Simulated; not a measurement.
# ScBe5: candidate structures, part 2 of 2

2 trial structures of ScBe5 are relaxed, then compared.

DFT PBE, scalar-relativistic, plane waves, PAW. Earlier steps stand in the parts before.

## (6) Full relaxation (candidate B)

input.yaml reads:

```yaml
crystal:
  lattice:
    - [0.0, 3.1399230465, 3.1399230465]
    - [3.1399230465, 0.0, 3.1399230465]
    - [3.1399230465, 3.1399230465, 0.0]
  atoms:
    - { symbol: Sc, position: [0.0, 0.0, 0.0] }
    - { symbol: Be, position: [0.375, 0.875, 0.375] }
    - { symbol: Be, position: [0.375, 0.375, 0.875] }
    - { symbol: Be, position: [0.375, 0.375, 0.375] }
    - { symbol: Be, position: [0.875, 0.375, 0.375] }
    - { symbol: Be, position: [0.75, 0.75, 0.75] }
basis:
  ecutwfc: 420
kpoints:
  mp_grid: { grid: [10, 10, 10] }
hamiltonian:
  xc: pbe
scf:
  occupations: { method: gaussian, width: 0.1 }
output:
  forces: true
  stress: true
  eigenvalues: true
  write_density: true
  write_potential: true
  elf: true
  volumetric_format: npy
relax:
  adjacent_minimum: "off"
  f_tol: 0.01
  max_steps: 80
  cell: { stress_tol: 0.05 }
```

Command:

```console
dft run input.yaml --threads 1 --pin off --max-ram 2560MiB --backend cpu --events-out ev --progress --plain --runs-dir out
```

Output:

```text
Warning: RAYON_NUM_THREADS=1 ignored (pool sized by the plan → 1); use --threads N
Engine: dft, aarch64-unknown-linux-gnu
Pseudopotentials: kind: paw
Pseudopotential: Sc, paw, valence charge 11, recommended cutoff 420 eV (normal), Sc.paw
Pseudopotential: Be, paw, valence charge 2, recommended cutoff 420 eV (normal), Be.paw
Functional definition: PBE
  parameter kappa = 0.804
  parameter beta = 0.06672455060314922
  exchange = pbe_x(kappa = kappa, mu = beta*pi^2/3)
  correlation = pbe_c(beta = beta)
Crystal: 6 atoms, lattice volume = 61.914 Å³
Basis set: ecut = 420 eV, 1243 PW (Γ), exchange–correlation on 60×60×60 points (8 copies of the dense FFT grid, shifted against one another)
Bands: 17, of which v1, the nominal top of the filled ones, is band 11 counted from 1 (10 counted from 0)
Symmetry: 24 space group operations
Space group: F-43m (ITA 216), of the structure as read, at distance tolerance 4.0e-5 Å
k-points: 47 of 1000 (time reversal used)
Non-local potential: Sc, projectors of the file, l = 0: 3, l = 1: 2, l = 2: 3, l = 3: 1
Non-local potential: Be, projectors of the file, l = 0: 2, l = 1: 2, l = 2: 1
PAW form: soft (Blöchl's): semilocal exchange-correlation on the pseudo side does not see the compensation charge
PAW one-centre angular grid: Sc, 590 points (default); XC on 64 Gauss nodes
PAW one-centre angular grid: Be, 110 points (default); XC on 64 Gauss nodes
Initial density: superposition of atomic densities (neutral atoms: chi_scale 0, normalization atom), corrected by the library's trained network
Initial wavefunctions: pseudopotential atomic-orbital guess
Functional: x = pbe(κ = 0.804, μ = 0.2195149727645171), c = pbe(β = 0.06672455060314922)
SCF iter   1: F=—  HF=-2599.032226 eV  |F-HF|=—  |Δ(HF+E_count)|=         —  Δρ=3.89e-3  dr2=1.27e-2  ethr=1.77e-3  ⟨swp⟩=5.1  Hψ=4033  notcnv=0
preconditioner: auto → Kerker (q_TF=auto, 2.278 Å⁻¹)  [metal: Δε(μ)=0.051 eV  Ē_g=6.480 eV  σ=0.100 eV  W_gap=0.27  n_scr=14 (ndim 8)  ℏωp=17.0 eV  f_vac=0.000  D(μ)=2.59/eV (n_scr^D=14)]
SCF iter   2: F=—  HF=-2599.028647 eV  |F-HF|=—  |Δ(HF+E_count)|=   3.58e-3  Δρ=1.73e-3  dr2=2.22e-3  ethr=6.04e-5  ⟨swp⟩=1.0  Hψ=1175  notcnv=0  defer=4
SCF iter   3: F=—  HF=-2599.028323 eV  |F-HF|=—  |Δ(HF+E_count)|=   3.25e-4  Δρ=6.88e-4  dr2=3.64e-4  ethr=1.06e-5  ⟨swp⟩=1.9  Hψ=893  notcnv=0  defer=4
SCF iter   4: F=—  HF=-2599.028255 eV  |F-HF|=—  |Δ(HF+E_count)|=   6.74e-5  Δρ=6.77e-5  dr2=1.98e-6  ethr=1.73e-6  ⟨swp⟩=2.0  Hψ=910  notcnv=0  defer=4
SCF iter   5: F=—  HF=-2599.028250 eV  |F-HF|=—  |Δ(HF+E_count)|=   5.20e-6  Δρ=1.07e-5  dr2=8.23e-8  ethr=9.42e-9  ⟨swp⟩=2.3  Hψ=972  notcnv=0  defer=4
SCF iter   6: F=-2599.028250 eV  HF=-2599.028250 eV  |F-HF|=1.37e-9  |Δ(HF+E_count)|=   1.32e-8  Δρ=1.63e-6  dr2=2.10e-9  ethr=3.92e-10  ⟨swp⟩=8.0  Hψ=4817  notcnv=0
SCF 1 converged in 6 iterations: F = -2599.028250 eV  dr2 = 2.10e-9
relax step   1: F+E_penalty+E_count = -2599.02825011 eV  Δ(F+E_penalty+E_count) = +0.000e0 eV  max|allowed force component| = 8.027e-2 eV/Å  Δτ_max = 0.0000 Å  P = +3.867 GPa  Ω = 61.914 Å³  (6 SCF iters, dr2 threshold 1.00e-7 eV, accepted)
Crystal: 6 atoms, lattice volume = 64.049 Å³
Initial density: handed on by an earlier stage of this run
Initial wavefunctions: those handed on with the density
iter 1 solved again at ethr=3.53e-5 eV; its pass at ethr=3.10e-3 eV (dr2=7.41e-3 eV) is discarded
SCF iter   1: F=—  HF=-2599.059325 eV  |F-HF|=—  |Δ(HF+E_count)|=         —  Δρ=2.13e-3  dr2=7.78e-3  ethr=3.53e-5  ⟨swp⟩=1.0  Hψ=4575  notcnv=0
preconditioner: auto → Kerker (q_TF=auto, 2.266 Å⁻¹)  [metal: Δε(μ)=0.017 eV  Ē_g=6.335 eV  σ=0.100 eV  W_gap=0.09  n_scr=14 (ndim 8)  ℏωp=16.7 eV  f_vac=0.000  D(μ)=2.61/eV (n_scr^D=14)]
SCF iter   2: F=—  HF=-2599.057532 eV  |F-HF|=—  |Δ(HF+E_count)|=   1.79e-3  Δρ=1.03e-3  dr2=1.49e-3  ethr=3.53e-5  ⟨swp⟩=1.4  Hψ=836  notcnv=0
SCF iter   3: F=—  HF=-2599.057116 eV  |F-HF|=—  |Δ(HF+E_count)|=   4.16e-4  Δρ=3.01e-4  dr2=1.21e-4  ethr=7.07e-6  ⟨swp⟩=2.4  Hψ=1110  notcnv=0
SCF iter   4: F=—  HF=-2599.057080 eV  |F-HF|=—  |Δ(HF+E_count)|=   3.59e-5  Δρ=5.68e-5  dr2=1.89e-6  ethr=5.78e-7  ⟨swp⟩=2.5  Hψ=1059  notcnv=0
SCF iter   5: F=-2599.057080 eV  HF=-2599.057080 eV  |F-HF|=5.23e-8  |Δ(HF+E_count)|=   5.12e-7  Δρ=1.08e-5  dr2=9.22e-8  ethr=2.86e-9  ⟨swp⟩=8.3  Hψ=5035  notcnv=0
SCF 2 converged in 5 iterations: F = -2599.057080 eV  dr2 = 9.22e-8
relax step   2: F+E_penalty+E_count = -2599.05707954 eV  Δ(F+E_penalty+E_count) = -2.883e-2 eV  max|allowed force component| = 4.655e-2 eV/Å  Δτ_max = 0.0058 Å  P = +0.243 GPa  Ω = 64.049 Å³  energy of the carried Pulay correction = -4.879e-4 eV  (5 SCF iters, dr2 threshold 6.00e-7 eV, accepted)
Crystal: 6 atoms, lattice volume = 64.241 Å³
iter 1 solved again at ethr=3.62e-6 eV; its pass at ethr=3.10e-3 eV (dr2=7.60e-4 eV) is discarded
SCF iter   1: F=—  HF=-2599.058338 eV  |F-HF|=—  |Δ(HF+E_count)|=         —  Δρ=6.73e-4  dr2=7.78e-4  ethr=3.62e-6  ⟨swp⟩=1.0  Hψ=3882  notcnv=0
preconditioner: auto → Kerker (q_TF=auto, 2.264 Å⁻¹)  [metal: Δε(μ)=0.017 eV  Ē_g=6.344 eV  σ=0.100 eV  W_gap=0.10  n_scr=14 (ndim 8)  ℏωp=16.7 eV  f_vac=0.000  D(μ)=2.57/eV (n_scr^D=14)]
SCF iter   2: F=—  HF=-2599.058162 eV  |F-HF|=—  |Δ(HF+E_count)|=   1.77e-4  Δρ=3.98e-4  dr2=2.67e-4  ethr=3.62e-6  ⟨swp⟩=1.0  Hψ=799  notcnv=0
SCF iter   3: F=—  HF=-2599.058065 eV  |F-HF|=—  |Δ(HF+E_count)|=   9.68e-5  Δρ=6.43e-5  dr2=4.08e-6  ethr=1.27e-6  ⟨swp⟩=2.1  Hψ=1032  notcnv=0
SCF iter   4: F=—  HF=-2599.058061 eV  |F-HF|=—  |Δ(HF+E_count)|=   4.60e-6  Δρ=1.02e-5  dr2=3.32e-8  ethr=7.04e-10  ⟨swp⟩=5.4  Hψ=4250  notcnv=0
SCF iter   5: F=-2599.058061 eV  HF=-2599.058061 eV  |F-HF|=1.95e-9  |Δ(HF+E_count)|=   2.01e-8  Δρ=2.14e-6  dr2=3.96e-9  ethr=1.58e-10  ⟨swp⟩=4.8  Hψ=3534  notcnv=0
SCF 3 converged in 5 iterations: F = -2599.058061 eV  dr2 = 3.96e-9
relax step   3: F+E_penalty+E_count = -2599.05806053 eV  Δ(F+E_penalty+E_count) = -9.810e-4 eV  max|allowed force component| = 1.799e-2 eV/Å  Δτ_max = 0.0040 Å  P = -0.031 GPa  Ω = 64.241 Å³  energy of the carried Pulay correction = -5.311e-4 eV  (5 SCF iters, dr2 threshold 1.48e-7 eV, accepted)
Crystal: 6 atoms, lattice volume = 64.238 Å³
iter 1 solved again at ethr=1.31e-6 eV; its pass at ethr=3.10e-3 eV (dr2=2.75e-4 eV) is discarded
SCF iter   1: F=—  HF=-2599.058320 eV  |F-HF|=—  |Δ(HF+E_count)|=         —  Δρ=4.09e-4  dr2=2.83e-4  ethr=1.31e-6  ⟨swp⟩=1.0  Hψ=3877  notcnv=0
preconditioner: auto → Kerker (q_TF=auto, 2.264 Å⁻¹)  [metal: Δε(μ)=0.016 eV  Ē_g=6.347 eV  σ=0.100 eV  W_gap=0.09  n_scr=14 (ndim 8)  ℏωp=16.7 eV  f_vac=0.000  D(μ)=2.56/eV (n_scr^D=14)]
SCF iter   2: F=—  HF=-2599.058255 eV  |F-HF|=—  |Δ(HF+E_count)|=   6.51e-5  Δρ=2.48e-4  dr2=1.04e-4  ethr=1.31e-6  ⟨swp⟩=1.0  Hψ=799  notcnv=0
SCF iter   3: F=—  HF=-2599.058218 eV  |F-HF|=—  |Δ(HF+E_count)|=   3.74e-5  Δρ=1.66e-5  dr2=1.76e-7  ethr=4.96e-7  ⟨swp⟩=2.0  Hψ=1034  notcnv=0
SCF iter   4: F=—  HF=-2599.058212 eV  |F-HF|=—  |Δ(HF+E_count)|=   5.47e-6  Δρ=4.96e-6  dr2=9.74e-9  ethr=9.63e-11  ⟨swp⟩=7.8  Hψ=4773  notcnv=0
SCF iter   5: F=-2599.058212 eV  HF=-2599.058212 eV  |F-HF|=2.82e-10  |Δ(HF+E_count)|=   4.57e-9  Δρ=1.13e-6  dr2=7.69e-10  ethr=4.64e-11  ⟨swp⟩=4.0  Hψ=3483  notcnv=0
SCF 4 converged in 5 iterations: F = -2599.058212 eV  dr2 = 7.69e-10
relax step   4: F+E_penalty+E_count = -2599.05821229 eV  Δ(F+E_penalty+E_count) = -1.518e-4 eV  max|allowed force component| = 1.585e-4 eV/Å  Δτ_max = 0.0024 Å  P = -0.005 GPa  Ω = 64.238 Å³  energy of the carried Pulay correction = -5.302e-4 eV  (5 SCF iters, dr2 threshold 2.02e-8 eV, accepted)
Basis set: ecut = 420 eV, 1243 PW (Γ), exchange–correlation on 64×64×64 points (8 copies of the dense FFT grid, shifted against one another)
Initial wavefunctions: pseudopotential atomic-orbital guess (no wavefunctions were taken with the density)
iter 1 solved again at ethr=3.69e-8 eV; its pass at ethr=3.10e-3 eV (dr2=7.76e-6 eV) is discarded
SCF iter   1: F=—  HF=-2599.058754 eV  |F-HF|=—  |Δ(HF+E_count)|=         —  Δρ=4.35e-5  dr2=1.46e-7  ethr=3.69e-8  ⟨swp⟩=2.1  Hψ=5768  notcnv=0
preconditioner: auto → Kerker (q_TF=auto, 2.264 Å⁻¹)  [metal: Δε(μ)=0.018 eV  Ē_g=6.347 eV  σ=0.100 eV  W_gap=0.10  n_scr=14 (ndim 8)  ℏωp=16.7 eV  f_vac=0.000  D(μ)=2.56/eV (n_scr^D=14)]
SCF iter   2: F=—  HF=-2599.058789 eV  |F-HF|=—  |Δ(HF+E_count)|=   3.47e-5  Δρ=2.31e-5  dr2=4.83e-8  ethr=6.94e-10  ⟨swp⟩=2.1  Hψ=1292  notcnv=0
SCF iter   3: F=—  HF=-2599.058789 eV  |F-HF|=—  |Δ(HF+E_count)|=   1.43e-7  Δρ=2.37e-6  dr2=1.11e-9  ethr=2.30e-10  ⟨swp⟩=2.5  Hψ=1300  notcnv=0
SCF iter   4: F=-2599.058789 eV  HF=-2599.058789 eV  |F-HF|=5.41e-11  |Δ(HF+E_count)|=  9.70e-10  Δρ=3.57e-7  dr2=3.61e-11  ethr=1.00e-12  ⟨swp⟩=3.3  Hψ=3321  notcnv=0
SCF 5 converged in 4 iterations: F = -2599.058789 eV  dr2 = 3.61e-11
relax step   5: F+E_penalty+E_count = -2599.05878931 eV  Δ(F+E_penalty+E_count) = -5.770e-4 eV  max|allowed force component| = 1.317e-4 eV/Å  Δτ_max = 0.0000 Å  P = +0.002 GPa  Ω = 64.238 Å³  stress off target by 2.04e-3 GPa  SCF on the basis re-selected at this cell (its energy is not comparable with the rows above)  (4 SCF iters)
basis re-selected at this cell: Δ(F+E_penalty+E_count) = -5.770e-4 eV, ΔP = +0.007 GPa vs the last step (what re-selecting the basis moved, of the pressure what is left beyond the Pulay correction that the steps carried, after the strain that the cell walked since its last selection, with what the two solves' SCF thresholds leave and, on support functions, any second-order correction that the steps lacked; it is no measure of the basis error at this ecutwfc). The dense FFT grid was sized anew with the basis: this SCF ran on 32×32×32 points, the steps before it on 30×30×30, so part of this shift can come from that change (see relax.cell in the input reference). This SCF's stress stands 2.04e-3 GPa from its target on what of the cell is left free (relax.cell.stress_tol is 5.00e-2 GPa) and its largest allowed force component is 1.32e-4 eV/Å (relax.f_tol is 1.00e-2 eV/Å): within both
SCF converged after 4 iterations
Free energy (F): -2599.058789 eV
Harris-Foulkes:  -2599.058789 eV  (|F-HF|=5.41e-11)
Internal energy: -2599.045976 eV  (E = F + TS)
E sigma→0 (E₀):  -2599.052383 eV
Entropy (-TS):   -0.012814 eV (-2.136 meV/atom)
Fermi energy:    8.212732 eV
--- Per-component energies (eV) ---
  E_band       = -135.537179
  E_kinetic    = 362.170084
  E_local      = -975.008646  (includes V_loc(G=0)·N_el)
  E_nonlocal   = 105.419924
  E_hartree    = 363.391732
  E_xc         = -201.802915
  E_vxc        = -231.429093  (∫ρ·V_xc dr)
  E_paw        = -1253.465762  (= ΣΔE_a)
  E_vpaw       = -123.473062  (= ΣTr[D̂ρ^β])
  E_aug_tail   = 0.000009  (compensation charges beyond the density's cutoff)
  E_ewald      = -999.750401
  E_smearing   = -0.012814  (= −TS)
  E_closure    = -0.000000  (closes the sum)
  Σ components = -2599.058789   (vs F -2599.058789, Δ=0.00e0)
--- Forces (eV/Å), atoms counted from 1 ---
  atom   1  Sc     0.00000000     0.00000000     0.00000000
  atom   2  Be     0.00013174    -0.00013174     0.00013174
  atom   3  Be     0.00013174     0.00013174    -0.00013174
  atom   4  Be    -0.00013174    -0.00013174    -0.00013174
  atom   5  Be    -0.00013174     0.00013174     0.00013174
  atom   6  Be     0.00000000     0.00000000     0.00000000
  max |Σ_I F_I| component: 2.02e-16 eV/Å
--- Stress (GPa, compression-positive) ---
        0.002035      -0.000000      -0.000000
       -0.000000       0.002035       0.000000
       -0.000000       0.000000       0.002035
  P = ⅓ Tr σ = 0.0020 GPa (0.020 kbar)
--- Band table (eV; the first three rows and the last of 47) ---
  k-point 0: bands = ["-40.5623", "-19.2723", "-19.2723", "-19.2723", "-0.8185", "5.2592", "5.6770", "5.6770", "5.6770", "7.6289", "7.6289", "9.6535", "9.6535", "9.6535", "10.7260", "12.9236", "12.9236"]
  k-point 1: bands = ["-40.5623", "-19.2743", "-19.2727", "-19.2727", "-0.7223", "4.9352", "5.6524", "5.6976", "5.6976", "7.5766", "7.5766", "9.6704", "9.7198", "9.7198", "11.0005", "12.8200", "12.8200"]
  k-point 2: bands = ["-40.5621", "-19.2796", "-19.2737", "-19.2737", "-0.4371", "4.1717", "5.5786", "5.7441", "5.7441", "7.4905", "7.4905", "9.6620", "9.7975", "9.7975", "11.3398", "12.7148", "12.7148"]
  k-point 46: bands = ["-40.5613", "-19.2889", "-19.2853", "-19.2814", "2.1588", "2.4713", "3.1632", "3.8053", "6.6394", "7.9213", "8.4325", "8.7876", "9.9202", "10.4422", "11.7034", "13.6572", "13.6896"]
--- Relaxed structure (4 steps of the walk, 4 accepted, 1 SCFs on fresh bases) ---
  F+E_penalty+E_count = -2599.05878931 eV   max|allowed force component| = 1.317e-4 eV/Å   (the final SCF, on the basis selected at the relaxed cell)
  cell:  # Å, volume = 64.2375 Å³
    - [2.9300239412306177e-33, 3.1787250605914172, 3.1787250605914172]
    - [3.1787250605914172, 2.646204337275047e-33, 3.1787250605914172]
    - [3.1787250605914172, 3.1787250605914172, 2.981185370425936e-33]
  atoms:
    - { symbol: Sc, position: [-2.0717746704538643e-19, 1.381183113635922e-19, -2.407412430484045e-34] }
    - { symbol: Be, position: [0.37388569098420166, 0.8783429270473946, 0.37388569098420166] }
    - { symbol: Be, position: [0.37388569098420166, 0.37388569098420166, 0.8783429270473946] }
    - { symbol: Be, position: [0.37388569098420166, 0.37388569098420166, 0.37388569098420166] }
    - { symbol: Be, position: [0.8783429270473946, 0.37388569098420166, 0.37388569098420166] }
    - { symbol: Be, position: [0.7499999999999999, 0.7499999999999999, 0.7499999999999999] }
```

Run time: 30 s. Hardware: 1 thread of Arm Neoverse V2, shared host; peak memory 0.38 GiB.

The steps of the relaxation:

```csv
step,energy from step 1 (eV/cell),largest force component (eV/Å),pressure (GPa),volume (Å³)
1,0.0000,0.0803,3.87,61.91
2,-0.0288,0.0466,0.24,64.05
3,-0.0298,0.0180,-0.03,64.24
4,-0.0300,0.0002,0.00,64.24
5,-0.0305,0.0001,0.00,64.24
```

Step 1 is the start. Step 5 repeats the geometry before it on a plane-wave basis chosen anew for that cell, so its energy need not be comparable with the rows above.

Lengths and angles in the start's conventional setting:

|  | before | after | change |
| --- | --- | --- | --- |
| a (Å) | 6.280 | 6.357 | +1.2 % |
| b (Å) | 6.280 | 6.357 | +1.2 % |
| c (Å) | 6.280 | 6.357 | +1.2 % |
| volume (Å³/atom) | 10.32 | 10.71 | +3.8 % |
| shortest distance (Å) | 2.220 | 2.228 | +0.3 % |
| space group (0.01 Å) | F-43m | F-43m | same |

Forces and stress were held to the start's 24 operations: a distortion of lower symmetry was not tested.

The maps below are laid out on this run's own conventional cell (a, b, c = 6.357, 6.357, 6.357 Å).

Density in a lattice plane of the grid's cell (edges 6.36 and 6.36 Å, at 0.126 of the third edge), which holds Be.

Ten even steps from ' ' (0.09 e/Å³) to '@' (1.15 e/Å³):
```
**++::............................          ::==
::::............      ........                ..
  ..............      ......                    
  ..........................      ....          
..........................        ......        
........................            ....      ..
....      ..............                      ..
....      ............::::....              ....
....................::++**==::          ........
..............    ..--##@@##--..    ............
..........          ::==**++::..................
......                ..::::............      ..
....                      ..............      ..
....      ....            ......................
..        ......        ........................
            ....      ..........................
                      ......      ..............
::....              ........      ............::
**==::          ............................::++
@@##--..    ..........................    ..--##
```
Columns run along the first of these edges and rows up along the second, over one cell in 24 and 20 even steps from the bottom left corner. Atoms in the plane (fractional): Be at (0.13, 0.63), Be at (0.63, 0.13), Be at (0.37, 0.87), Be at (0.87, 0.37).

ELF in the same plane.

Ten even steps from '0' (0.00) to '9' (0.69):
```
542147852125898888752024
211368720002788888752101
124689830002688888764211
567899963125788887766544
887789998778877777677777
752136999876544566778888
620003898642111246788888
720002786311211125788888
852125874124542125788889
987678862136863126887678
898888752024542147852125
788888752101211368720002
688888764211124689830002
788887766544567899963125
877777677777887789998778
544566778888752136999876
111246788888620003898642
211125788888720002786311
542125788889852125874124
863126887678987678862136
```
Columns run along the first of these edges and rows up along the second, over one cell in 24 and 20 even steps from the bottom left corner. Atoms in the plane (fractional): Be at (0.13, 0.63), Be at (0.63, 0.13), Be at (0.37, 0.87), Be at (0.87, 0.37).

Both are smooth fields of the valence electrons: close to the nuclei they are not physical.

Maxima of ELF outside the ion cores: 0.76 between the atoms, 1.4 Å from Be.

## (7) Results

This closing draws on all 2 parts.

Formation energies count from the elements, computed with the same settings in runs not shown here.

```
candidate                                                              start  space group at the end  atoms  volume (Å³/atom)  energy above the lowest (meV/atom)  gap on the mesh (eV)  formation energy (eV/atom)
        A  structure listed in a database for this formula (P6/mmm, No. 191)                  P6/mmm      6             10.39                                 0.0                  0.00                      -0.190
        B                                        Be5Au type (F-43m, No. 216)                   F-43m      6             10.71                               287.6                  0.00                      +0.097
```

In words: The lowest is A, in P6/mmm; B follows 288 meV/atom higher. Other structures, not tried here, may lie lower. With -0.19 eV/atom the lowest lies under the elements, which doesn't yet make it stable against other compounds of them.
